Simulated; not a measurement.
# MnCu3: a test of stability by relaxation, part 4 of 4

Aim: for MnCu3, relax the cell and disturb the structure and relax it again.

DFT r2SCAN, scalar-relativistic, plane waves, PAW. The steps go on from the part before.

**6. The disturbed cell, one point**

The input, input.yaml:

```yaml
crystal:
  lattice:
    - [5.2215265959, -0.0225355436, 0.0646782491]
    - [-2.6302796511, 4.5329299828, -0.0059843548]
    - [0.0527623773, 0.0248253109, 4.2740907814]
  atoms:
    - { symbol: Mn, position: [0.2945930261, 0.5922953835, 0.7272195473], spin: 4.33 }
    - { symbol: Mn, position: [0.7226637993, 0.3548068193, 0.1943173679], spin: 4.33 }
    - { symbol: Cu, position: [0.5987412522, 0.8389506342, 0.2665428797] }
    - { symbol: Cu, position: [0.1323497732, 0.2765727013, 0.2816080677] }
    - { symbol: Cu, position: [0.3457685118, 0.2212072578, 0.7069813902] }
    - { symbol: Cu, position: [0.8791724128, 0.1689907576, 0.7944213386] }
    - { symbol: Cu, position: [0.7859802057, 0.6574696694, 0.7257740827] }
    - { symbol: Cu, position: [0.2407310188, 0.8897067769, 0.303135326] }
basis:
  ecutwfc: 500
kpoints:
  mp_grid: { grid: [6, 6, 8] }
hamiltonian:
  xc: r2scan
scf:
  occupations: { method: gaussian, width: 0.15 }
output:
  forces: true
  stress: true
  eigenvalues: true
  populations: true
magnetization:
  spin_polarized: true
```

Command:

```
$ dft run input.yaml --threads 2 --pin off --max-ram 5120MiB --backend cpu --events-out ev --progress --plain --runs-dir out
```

The log of the run:

```text
Warning: RAYON_NUM_THREADS=2 ignored (pool sized by the plan → 2); use --threads N
Engine: dft, x86_64-unknown-linux-gnu
Pseudopotentials: kind: paw
Pseudopotential: Mn, paw, valence charge 15, recommended cutoff 500 eV (meta_gga), Mn.paw
Pseudopotential: Cu, paw, valence charge 19, recommended cutoff 500 eV (meta_gga), Cu.paw
Functional definition: r2SCAN
  parameter k0 = 0.174
  parameter k1 = 0.065
  parameter a1 = 4.9479
  exchange = r2scan_x(k0 = k0, k1 = k1, a1 = a1)
  correlation = r2scan_c
Crystal: 8 atoms, lattice volume = 100.890 Å³
Basis set: ecut = 500 eV, 2579 PW (Γ), exchange–correlation on 160×160×128 points (64 copies of the dense FFT grid, shifted against one another)
Bands: 92, of which v1, the nominal top of the filled ones, is band 72 counted from 1 (71 counted from 0)
Symmetry: 1 space group operations
Space group: P1 (ITA 1), of the structure as read, at distance tolerance 4.7e-5 Å
Magnetic group: BNS 1.1 (UNI 1), of the structure as read, at distance tolerance 4.7e-5 Å
k-points: 148 of 288 (time reversal used)
Non-local potential: Mn, projectors of the file, l = 0: 3, l = 1: 2, l = 2: 3, l = 3: 1
Non-local potential: Cu, projectors of the file, l = 0: 3, l = 1: 2, l = 2: 3, l = 3: 1
PAW form: soft (Blöchl's): semilocal exchange-correlation on the pseudo side does not see the compensation charge
PAW frozen core: Mn, regenerated for the run's functional (the file was generated under x = pbe(κ = 0.804, μ = 0.2195149727645171), c = pbe(β = 0.06672455060314922))
PAW frozen core: Cu, regenerated for the run's functional (the file was generated under x = pbe(κ = 0.804, μ = 0.2195149727645171), c = pbe(β = 0.06672455060314922))
PAW one-centre angular grid: Mn, 590 points (default); XC on 160 Gauss nodes
PAW one-centre angular grid: Cu, 590 points (default); XC on 160 Gauss nodes
Initial density: superposition of atomic densities (chi_scale 0.1, normalization cell)
Starting moments: Σ|m| = 8.66 μB on 2 of 8 sites
Initial wavefunctions: pseudopotential atomic-orbital guess
Functional: x = r2scan, c = r2scan; τ floored in thin density (d = 2e-4 eV/Å³)
SCF iter   1: F=—  HF=-47594.612664 eV  |F-HF|=—  |Δ(HF+E_count)|=         —  Δρ=1.30e-1 (↑8.61e-2 ↓1.30e-1)  dr2=3.30e1  dr2_τ=4.28e-2  dr2_m=4.85e-1  M=8.770 μB ∫|m|=9.124 μB  β_m=1.00  ethr=3.10e-3  ⟨swp⟩=4.8  Hψ=81497  notcnv=0  defer=831
Mixer restart at iter 1: flushing history
preconditioner: auto → Kerker (q_TF=auto, 2.895 Å⁻¹)  [metal: Δε(μ)=0.003 eV  Ē_g=9.264 eV  σ=0.150 eV  W_gap=0.01  n_scr=44 (ndim 8)  ℏωp=33.1 eV  f_vac=0.000  D(μ)=3.31/eV (n_scr^D=26)]
spin=Collinear: Kerker preconditioning applied to the charge; magnetization (m = ρ↑ − ρ↓) channel mixes plain (no charge-response kernel on spin).
SCF iter   2: F=—  HF=-47591.634401 eV  |F-HF|=—  |Δ(HF+E_count)|=    2.98e0  Δρ=2.14e-2 (↑2.14e-2 ↓1.81e-2)  dr2=1.91e0  dr2_τ=6.22e-2  dr2_m=1.65e-2  M=8.548 μB ∫|m|=9.159 μB  β_m=1.00  ethr=3.10e-3  ⟨swp⟩=3.0  Hψ=56828  notcnv=0  defer=3094  κ⁻¹=1.0e0(r=1)
SCF iter   3: F=—  HF=-47592.044019 eV  |F-HF|=—  |Δ(HF+E_count)|=   4.10e-1  Δρ=2.93e-2 (↑2.25e-2 ↓2.93e-2)  dr2=2.87e0  dr2_τ=2.90e-3  dr2_m=1.38e-2  M=8.575 μB ∫|m|=9.264 μB  β_m=1.00  ethr=1.33e-3  ⟨swp⟩=2.5  Hψ=47275  notcnv=0  defer=3152  κ⁻¹=6.3e-3(r=2)
SCF iter   4: F=—  HF=-47591.752702 eV  |F-HF|=—  |Δ(HF+E_count)|=   2.91e-1  Δρ=8.90e-3 (↑7.63e-3 ↓8.90e-3)  dr2=3.86e-1  dr2_τ=6.78e-4  dr2_m=2.89e-3  M=8.467 μB ∫|m|=9.295 μB  β_m=1.00  ethr=1.33e-3  ⟨swp⟩=2.9  Hψ=41285  notcnv=0  defer=3152  κ⁻¹=2.7e-3(r=3)
SCF iter   5: F=—  HF=-47591.695176 eV  |F-HF|=—  |Δ(HF+E_count)|=   5.75e-2  Δρ=1.80e-2 (↑1.38e-2 ↓1.80e-2)  dr2=5.26e-1  dr2_τ=8.69e-4  dr2_m=4.93e-3  M=8.382 μB ∫|m|=9.263 μB  β_m=1.00  ethr=2.68e-4  ⟨swp⟩=2.0  Hψ=45851  notcnv=0  defer=3141  κ⁻¹=1.2e-3(r=4)
SCF iter   6: F=—  HF=-47591.886250 eV  |F-HF|=—  |Δ(HF+E_count)|=   1.91e-1  Δρ=1.16e-2 (↑1.09e-2 ↓1.16e-2)  dr2=3.32e-1  dr2_τ=1.05e-3  dr2_m=1.37e-3  M=8.414 μB ∫|m|=9.221 μB  β_m=1.00  ethr=2.68e-4  ⟨swp⟩=2.0  Hψ=39845  notcnv=0  defer=3141  κ⁻¹=4.3e-4(r=5)
SCF iter   7: F=—  HF=-47591.904304 eV  |F-HF|=—  |Δ(HF+E_count)|=         —  Δρ=8.72e-3 (↑6.99e-3 ↓8.72e-3)  dr2=1.65e-1  dr2_τ=5.44e-4  dr2_m=1.74e-3  M=8.453 μB ∫|m|=9.253 μB  β_m=1.00  ethr=2.31e-4  ⟨swp⟩=1.6  Hψ=28883  notcnv=0  defer=3141
Mixer restart at iter 7: flushing history
SCF iter   8: F=—  HF=-47591.905174 eV  |F-HF|=—  |Δ(HF+E_count)|=   8.70e-4  Δρ=4.45e-3 (↑4.40e-3 ↓4.45e-3)  dr2=6.15e-2  dr2_τ=4.60e-4  dr2_m=1.35e-4  M=8.470 μB ∫|m|=9.272 μB  β_m=1.00  ethr=1.15e-4  ⟨swp⟩=1.5  Hψ=28711  notcnv=0  defer=3141  κ⁻¹=1.0e0(r=1)
[... 1 line left out ...]
SCF iter  10: F=—  HF=-47591.900078 eV  |F-HF|=—  |Δ(HF+E_count)|=   4.45e-3  Δρ=1.30e-3 (↑1.18e-3 ↓1.30e-3)  dr2=2.55e-3  dr2_τ=1.46e-5  dr2_m=1.67e-5  M=8.496 μB ∫|m|=9.284 μB  β_m=1.00  ethr=1.11e-5  ⟨swp⟩=2.3  Hψ=41067  notcnv=0  defer=3130  κ⁻¹=6.1e-3(r=3)
SCF iter  11: F=—  HF=-47591.904701 eV  |F-HF|=—  |Δ(HF+E_count)|=   4.62e-3  Δρ=9.72e-4 (↑7.36e-4 ↓9.72e-4)  dr2=1.49e-3  dr2_τ=3.81e-6  dr2_m=1.55e-5  M=8.493 μB ∫|m|=9.278 μB  β_m=1.00  ethr=1.77e-6  ⟨swp⟩=2.0  Hψ=49142  notcnv=0  defer=3126  κ⁻¹=1.8e-3(r=4)
SCF iter  12: F=—  HF=-47591.905434 eV  |F-HF|=—  |Δ(HF+E_count)|=   7.33e-4  Δρ=2.75e-4 (↑2.33e-4 ↓2.75e-4)  dr2=3.67e-4  dr2_τ=8.28e-7  dr2_m=4.52e-6  M=8.490 μB ∫|m|=9.279 μB  β_m=1.00  ethr=1.03e-6  ⟨swp⟩=2.0  Hψ=38992  notcnv=0  defer=3126  κ⁻¹=6.1e-4(r=5)
SCF iter  13: F=—  HF=-47591.905404 eV  |F-HF|=—  |Δ(HF+E_count)|=   2.93e-5  Δρ=1.37e-4 (↑1.30e-4 ↓1.37e-4)  dr2=1.86e-4  dr2_τ=2.33e-7  dr2_m=3.14e-7  M=8.490 μB ∫|m|=9.281 μB  β_m=1.00  ethr=2.55e-7  ⟨swp⟩=1.3  Hψ=28568  notcnv=0  defer=3126  κ⁻¹=2.7e-4(r=6)
SCF iter  14: F=—  HF=-47591.905451 eV  |F-HF|=—  |Δ(HF+E_count)|=   4.68e-5  Δρ=1.06e-4 (↑7.85e-5 ↓1.06e-4)  dr2=4.93e-5  dr2_τ=3.92e-7  dr2_m=2.24e-6  M=8.491 μB ∫|m|=9.282 μB  β_m=1.00  ethr=1.29e-7  ⟨swp⟩=2.0  Hψ=43746  notcnv=0  defer=3126  κ⁻¹=1.5e-4(r=7)
SCF iter  15: F=—  HF=-47591.905462 eV  |F-HF|=—  |Δ(HF+E_count)|=   1.06e-5  Δρ=5.24e-5 (↑4.01e-5 ↓5.24e-5)  dr2=7.40e-6  dr2_τ=4.22e-8  dr2_m=1.71e-7  M=8.491 μB ∫|m|=9.280 μB  β_m=1.00  ethr=3.42e-8  ⟨swp⟩=2.0  Hψ=46681  notcnv=0  defer=3126  κ⁻¹=3.9e-5(r=8)
SCF iter  16: F=—  HF=-47609.133668 eV  |F-HF|=—  |Δ(HF+E_count)|=         —  Δρ=2.96e-1 (↑2.96e-1 ↓2.79e-1)  dr2=2.23e-1  dr2_τ=1.11e0  dr2_m=7.63e1  M=0.239 μB ∫|m|=8.321 μB  β_m=1.00  ethr=5.14e-9  ⟨swp⟩=2.0  Hψ=39115  notcnv=0  defer=3126
Mixer restart at iter 16: flushing history
SCF iter  17: F=—  HF=-47592.086484 eV  |F-HF|=—  |Δ(HF+E_count)|=    1.70e1  Δρ=3.86e-2 (↑5.88e-3 ↓3.86e-2)  dr2=1.04e0  dr2_τ=2.27e-3  dr2_m=3.86e-1  M=0.016 μB ∫|m|=8.609 μB  β_m=0.32  ethr=3.47e-5  ⟨swp⟩=4.1  Hψ=71392  notcnv=0  defer=3127
SCF iter  18: F=—  HF=-47591.815124 eV  |F-HF|=—  |Δ(HF+E_count)|=   2.71e-1  Δρ=1.94e-2 (↑6.34e-3 ↓1.94e-2)  dr2=1.46e-1  dr2_τ=4.23e-3  dr2_m=1.51e-1  M=-0.027 μB ∫|m|=8.643 μB  β_m=0.30  ethr=3.47e-5  ⟨swp⟩=2.5  Hψ=53671  notcnv=0  defer=3622  κ⁻¹=1.0e0(r=1)
Error: SIGTERM received: cancelled by the caller after 18 completed SCF iterations
```

Run time: 2.8 min. Hardware: 2 threads of AMD EPYC 9R45 (Zen 5), shared host.

The run hit its time limit, so its numbers aren't used.

**7. Breaking the symmetry**

Atom 6 moved 0.75 Å. Displacements in the unstrained cell, with the mean shift removed:

```csv
atom,ux (Å),uy (Å),uz (Å)
Mn1,0.039,-0.068,-0.052
Mn2,0.039,-0.068,-0.052
Cu3,0.039,-0.068,-0.052
Cu4,0.039,-0.068,-0.052
Cu5,0.039,-0.068,-0.052
Cu6,-0.273,0.474,0.363
Cu7,0.039,-0.068,-0.052
Cu8,0.039,-0.068,-0.052
```

**8. The disturbed cell, one point**

The input, input.yaml:

```yaml
crystal:
  lattice:
    - [5.1890663273, 0.0, 0.0]
    - [-2.5945331636, 4.4938632613, 0.0]
    - [0.0, 0.0, 4.233068752]
  atoms:
    - { symbol: Mn, position: [0.3333122788, 0.6516000892, 0.7377584325], spin: 4.33 }
    - { symbol: Mn, position: [0.6666456122, 0.3182667558, 0.2377584325], spin: 4.33 }
    - { symbol: Cu, position: [0.6727649898, 0.8213264446, 0.2377584325] }
    - { symbol: Cu, position: [0.1635859234, 0.3121473782, 0.2377584325] }
    - { symbol: Cu, position: [0.3271929012, 0.1485404004, 0.7377584325] }
    - { symbol: Cu, position: [0.8365404037, 0.2690730204, 0.8356909726] }
    - { symbol: Cu, position: [0.8363719676, 0.6577194668, 0.7377584325] }
    - { symbol: Cu, position: [0.1635859234, 0.8213264446, 0.2377584325] }
basis:
  ecutwfc: 500
kpoints:
  mp_grid: { grid: [6, 6, 8] }
hamiltonian:
  xc: r2scan
scf:
  occupations: { method: gaussian, width: 0.15 }
output:
  forces: true
  stress: true
  eigenvalues: true
  populations: true
magnetization:
  spin_polarized: true
```

Command:

```
$ dft run input.yaml --threads 2 --pin off --max-ram 5120MiB --backend cpu --events-out ev --progress --plain --runs-dir out
```

The log of the run:

```text
Warning: RAYON_NUM_THREADS=2 ignored (pool sized by the plan → 2); use --threads N
[... 10 set-up lines as earlier in the session ...]
Crystal: 8 atoms, lattice volume = 98.711 Å³
Basis set: ecut = 500 eV, 2487 PW (Γ), exchange–correlation on 160×160×128 points (64 copies of the dense FFT grid, shifted against one another)
Bands: 92, of which v1, the nominal top of the filled ones, is band 72 counted from 1 (71 counted from 0)
[... 1 set-up line as earlier in the session ...]
Space group: P1 (ITA 1), of the structure as read, at distance tolerance 4.6e-5 Å
Magnetic group: BNS 1.1 (UNI 1), of the structure as read, at distance tolerance 4.6e-5 Å
k-points: 148 of 288 (time reversal used)
[... 8 set-up lines as earlier in the session ...]
Starting moments: Σ|m| = 8.66 μB on 2 of 8 sites
[... 2 set-up lines as earlier in the session ...]
SCF iter   1: F=—  HF=-47596.368800 eV  |F-HF|=—  |Δ(HF+E_count)|=         —  Δρ=1.36e-1 (↑9.23e-2 ↓1.36e-1)  dr2=3.60e1  dr2_τ=4.30e-2  dr2_m=4.80e-1  M=8.676 μB ∫|m|=9.109 μB  β_m=1.00  ethr=3.10e-3  ⟨swp⟩=4.5  Hψ=80538  notcnv=0  defer=549
Mixer restart at iter 1: flushing history
preconditioner: auto → Kerker (q_TF=auto, 2.906 Å⁻¹)  [metal: Δε(μ)=0.004 eV  Ē_g=9.315 eV  σ=0.150 eV  W_gap=0.02  n_scr=44 (ndim 8)  ℏωp=33.4 eV  f_vac=0.000  D(μ)=3.70/eV (n_scr^D=26)]
spin=Collinear: Kerker preconditioning applied to the charge; magnetization (m = ρ↑ − ρ↓) channel mixes plain (no charge-response kernel on spin).
SCF iter   2: F=—  HF=-47593.017915 eV  |F-HF|=—  |Δ(HF+E_count)|=    3.35e0  Δρ=2.08e-2 (↑2.08e-2 ↓1.91e-2)  dr2=1.63e0  dr2_τ=6.55e-2  dr2_m=2.19e-2  M=8.468 μB ∫|m|=9.152 μB  β_m=1.00  ethr=3.10e-3  ⟨swp⟩=3.0  Hψ=55953  notcnv=0  defer=3116  κ⁻¹=1.0e0(r=1)
SCF iter   3: F=—  HF=-47593.421569 eV  |F-HF|=—  |Δ(HF+E_count)|=   4.04e-1  Δρ=3.06e-2 (↑2.35e-2 ↓3.06e-2)  dr2=2.97e0  dr2_τ=2.70e-3  dr2_m=1.44e-2  M=8.494 μB ∫|m|=9.259 μB  β_m=1.00  ethr=1.13e-3  ⟨swp⟩=2.0  Hψ=42124  notcnv=0  defer=3165  κ⁻¹=1.1e-2(r=2)
SCF iter   4: F=—  HF=-47593.199538 eV  |F-HF|=—  |Δ(HF+E_count)|=   2.22e-1  Δρ=1.28e-2 (↑1.11e-2 ↓1.28e-2)  dr2=7.98e-1  dr2_τ=8.51e-4  dr2_m=2.20e-3  M=8.436 μB ∫|m|=9.289 μB  β_m=1.00  ethr=1.13e-3  ⟨swp⟩=2.0  Hψ=29772  notcnv=0  defer=3165  κ⁻¹=2.1e-3(r=3)
SCF iter   5: F=—  HF=-47593.063812 eV  |F-HF|=—  |Δ(HF+E_count)|=   1.36e-1  Δρ=1.58e-2 (↑1.17e-2 ↓1.58e-2)  dr2=3.57e-1  dr2_τ=6.12e-4  dr2_m=4.80e-3  M=8.336 μB ∫|m|=9.267 μB  β_m=1.00  ethr=5.54e-4  ⟨swp⟩=2.0  Hψ=45210  notcnv=0  defer=3162  κ⁻¹=5.8e-4(r=4)
SCF iter   6: F=—  HF=-47593.256255 eV  |F-HF|=—  |Δ(HF+E_count)|=   1.92e-1  Δρ=1.22e-2 (↑1.17e-2 ↓1.22e-2)  dr2=3.60e-1  dr2_τ=1.06e-3  dr2_m=1.21e-3  M=8.346 μB ∫|m|=9.208 μB  β_m=1.00  ethr=2.48e-4  ⟨swp⟩=2.0  Hψ=46306  notcnv=0  defer=3162  κ⁻¹=3.1e-4(r=5)
SCF iter   7: F=—  HF=-47593.272594 eV  |F-HF|=—  |Δ(HF+E_count)|=         —  Δρ=8.65e-3 (↑7.26e-3 ↓8.65e-3)  dr2=1.62e-1  dr2_τ=5.66e-4  dr2_m=1.53e-3  M=8.387 μB ∫|m|=9.237 μB  β_m=1.00  ethr=2.48e-4  ⟨swp⟩=1.8  Hψ=29468  notcnv=0  defer=3162
Mixer restart at iter 7: flushing history
SCF iter   8: F=—  HF=-47593.272551 eV  |F-HF|=—  |Δ(HF+E_count)|=   4.34e-5  Δρ=4.47e-3 (↑4.40e-3 ↓4.47e-3)  dr2=5.85e-2  dr2_τ=4.59e-4  dr2_m=1.76e-4  M=8.403 μB ∫|m|=9.257 μB  β_m=1.00  ethr=1.13e-4  ⟨swp⟩=1.5  Hψ=30671  notcnv=0  defer=3167  κ⁻¹=1.0e0(r=1)
SCF iter   9: F=—  HF=-47593.269859 eV  |F-HF|=—  |Δ(HF+E_count)|=   2.69e-3  Δρ=2.26e-3 (↑1.73e-3 ↓2.26e-3)  dr2=1.52e-2  dr2_τ=2.90e-5  dr2_m=9.81e-5  M=8.416 μB ∫|m|=9.265 μB  β_m=1.00  ethr=4.06e-5  ⟨swp⟩=1.7  Hψ=30433  notcnv=0  defer=3169  κ⁻¹=5.7e-2(r=2)
SCF iter  10: F=—  HF=-47593.265668 eV  |F-HF|=—  |Δ(HF+E_count)|=   4.19e-3  Δρ=9.91e-4 (↑9.58e-4 ↓9.91e-4)  dr2=1.70e-3  dr2_τ=1.31e-5  dr2_m=1.25e-5  M=8.425 μB ∫|m|=9.267 μB  β_m=1.00  ethr=1.06e-5  ⟨swp⟩=2.8  Hψ=38946  notcnv=0  defer=3170  κ⁻¹=5.6e-3(r=3)
SCF iter  11: F=—  HF=-47593.269107 eV  |F-HF|=—  |Δ(HF+E_count)|=   3.44e-3  Δρ=1.22e-3 (↑9.35e-4 ↓1.22e-3)  dr2=2.17e-3  dr2_τ=5.80e-6  dr2_m=2.23e-5  M=8.425 μB ∫|m|=9.263 μB  β_m=1.00  ethr=1.18e-6  ⟨swp⟩=2.0  Hψ=48256  notcnv=0  defer=3170  κ⁻¹=2.3e-3(r=4)
SCF iter  12: F=—  HF=-47593.270311 eV  |F-HF|=—  |Δ(HF+E_count)|=   1.20e-3  Δρ=3.60e-4 (↑2.75e-4 ↓3.60e-4)  dr2=3.96e-4  dr2_τ=1.05e-6  dr2_m=7.06e-6  M=8.422 μB ∫|m|=9.262 μB  β_m=1.00  ethr=1.18e-6  ⟨swp⟩=2.0  Hψ=42797  notcnv=0  defer=3169  κ⁻¹=1.2e-3(r=5)
SCF iter  13: F=—  HF=-47593.270319 eV  |F-HF|=—  |Δ(HF+E_count)|=   8.26e-6  Δρ=1.35e-4 (↑1.35e-4 ↓1.34e-4)  dr2=1.90e-4  dr2_τ=1.97e-7  dr2_m=2.03e-7  M=8.421 μB ∫|m|=9.265 μB  β_m=1.00  ethr=2.75e-7  ⟨swp⟩=1.0  Hψ=27246  notcnv=0  defer=3169  κ⁻¹=1.9e-4(r=6)
SCF iter  14: F=—  HF=-47593.270335 eV  |F-HF|=—  |Δ(HF+E_count)|=   1.57e-5  Δρ=1.02e-4 (↑8.17e-5 ↓1.02e-4)  dr2=6.68e-5  dr2_τ=2.72e-7  dr2_m=1.44e-6  M=8.422 μB ∫|m|=9.265 μB  β_m=1.00  ethr=1.32e-7  ⟨swp⟩=2.6  Hψ=46710  notcnv=0  defer=3169  κ⁻¹=1.1e-4(r=7)
SCF iter  15: F=—  HF=-47593.270348 eV  |F-HF|=—  |Δ(HF+E_count)|=   1.32e-5  Δρ=4.92e-5 (↑3.88e-5 ↓4.92e-5)  dr2=6.00e-6  dr2_τ=3.55e-8  dr2_m=1.83e-7  M=8.422 μB ∫|m|=9.264 μB  β_m=1.00  ethr=4.64e-8  ⟨swp⟩=2.0  Hψ=42835  notcnv=0  defer=3169  κ⁻¹=3.5e-5(r=8)
SCF iter  16: F=—  HF=-47608.735041 eV  |F-HF|=—  |Δ(HF+E_count)|=         —  Δρ=2.85e-1 (↑2.85e-1 ↓2.69e-1)  dr2=2.12e-1  dr2_τ=1.01e0  dr2_m=6.93e1  M=0.539 μB ∫|m|=8.196 μB  β_m=1.00  ethr=4.17e-9  ⟨swp⟩=2.0  Hψ=38997  notcnv=0  defer=3169
Mixer restart at iter 16: flushing history
SCF iter  17: F=—  HF=-47593.412034 eV  |F-HF|=—  |Δ(HF+E_count)|=    1.53e1  Δρ=4.08e-2 (↑7.91e-3 ↓4.08e-2)  dr2=1.10e0  dr2_τ=2.70e-3  dr2_m=4.53e-1  M=0.245 μB ∫|m|=8.551 μB  β_m=0.55  ethr=3.47e-5  ⟨swp⟩=4.1  Hψ=71516  notcnv=0  defer=3172
Error: SIGTERM received: cancelled by the caller after 17 completed SCF iterations
```

Wall time 2.4 min (2 threads of AMD EPYC 9R45 (Zen 5), shared host).

The run hit its time limit, so its numbers aren't used.

**9. Outcome**

This closing draws on all 4 parts.

| quantity | value |
| --- | --- |
| relaxed cell | a = 5.189 Å, b = 5.189 Å, c = 4.233 Å, α = 90.00°, β = 90.00°, γ = 120.00° |
| space group (0.01 Å) | P6_3/mmc (No. 194) |
| volume | 12.34 Å³/atom |
| formation energy (elements from runs with the same settings, not shown) | -0.04 eV/atom |
| total moment | 8.46 μB/cell |
| all atoms moved at random, sigma 0.25 A a component, cell strained at random, sigma 0.01 | timeout |
| atom 6 moved 0.75 A | timeout |

In words: Relaxation left the volume within 0.5 % of the start. Test of stability by relaxation, step 5: this part did not finish, so it gives no result. Test of stability by relaxation, step 7: this part did not finish, so it gives no result. The magnetic state reached may not be the lowest one.
